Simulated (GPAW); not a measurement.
Runs of GPAW 26.7.0 on TiSi2. It takes space group Fddd (No. 70, orthorhombic). The conventional cell has a = 4.779 Å, b = 8.235 Å, c = 8.526 Å, α = 90.00°, β = 90.00°, γ = 90.00°. Ti (site symmetry 222) is surrounded by 10 Si at 2.55 to 2.78 Å. Si (site symmetry 2) is surrounded by 5 Si at 2.52 to 2.79 Å and 5 Ti at 2.55 to 2.78 Å. The cell is a database's computed one.

```tsv
task	level	potentials or basis	U	cell	k mesh	cutoff (eV)	smearing	maxiter	kernel	eta	response ecut	scissors	other keys	gap on the mesh (eV)	pressure (GPa)	largest force (eV/Å)
single point	LDA+U	the program's PAW data sets (release 1.2.1) made for this functional, pw	Ti d U = 3 eV	as given	6 × 6 × 6	600	fermi-dirac 0.05 eV	150	-	-	-	-	-	none	-2.3	(c)
single point	LDA+U	the program's PAW data sets (release 1.2.1) made for this functional, pw	Ti d U = 8 eV	as given	6 × 6 × 6	600	fermi-dirac 0.05 eV	150	-	-	-	-	-	none	2.5	0.06
single point	LDA+U	the program's PAW data sets (release 1.2.1) made for this functional, pw	Ti d U = 4 eV	as given	6 × 6 × 6	600	fermi-dirac 0.05 eV	150	-	-	-	-	-	none	-1.4	0.02
single point	LDA	the program's PAW data sets (release 1.2.1) made for this functional, pw	-	as given	6 × 6 × 6	600	fermi-dirac 0.05 eV	150	-	-	-	-	-	none	-4.7	(a)
optical spectrum	LDA	PAW data sets generated in the run's folder for this functional, pw	-	as given	6 × 6 × 6	400	fermi-dirac 0.05 eV	150	RPA	0.05 eV	60 eV	0 eV	-	none	-	-
relaxation of cell and atoms	LDA	the program's PAW data sets (release 1.2.1) made for this functional, pw	-	relaxed to 2 GPa	5 × 5 × 5	600	fermi-dirac 0.05 eV	150	-	-	-	-	-	none	2.0	0.01
gruneisen	BLYP+D3(op)	PAW data sets generated in the run's folder for this functional, pw	-	relaxed	6 × 6 × 6	510	methfessel-paxton 0.01 eV	75	-	-	-	-	several, not listed	none	0.0	-
single point	LDA+U	the program's PAW data sets (release 1.2.1) made for this functional, pw	Ti d U = 2 eV	as given	6 × 6 × 6	600	fermi-dirac 0.05 eV	150	-	-	-	-	-	none	(b)	0.06
```

Alike in all rows: no spin polarisation.

Q: Estimate the missing entries.

A: (a) 0.11; (b) -3.1; (c) 0.04.

Caveats: U without spin polarisation on a metal has little footing (some runs); the U is typed as a test and isn't derived for this compound (some runs); the intraband term hangs on this k mesh (some runs); the long-wavelength limit can be off by several per cent where d states take part (some runs); spectra need much finer meshes, so this one isn't converged (some runs); independent-particle spectra lack excitons (some runs); the real-space grid changes only in steps as the cell moves (some runs).

A gap of «none» marks a metal or a gap under the smearing width.

Time and hardware: 8 timed runs behind this (inputs of 6 atoms) took 3.6 to 64 min of wall time each (median 4.3 min), on one thread of various Arm Neoverse processors. Among them: LDA single point, 3.8 min; LDA+U single point (4 runs), 3.6 to 4.6 min each; LDA cell relaxation, 13 min. The times give a sense of scale, and aren't a controlled comparison. The hosts were shared with other jobs.
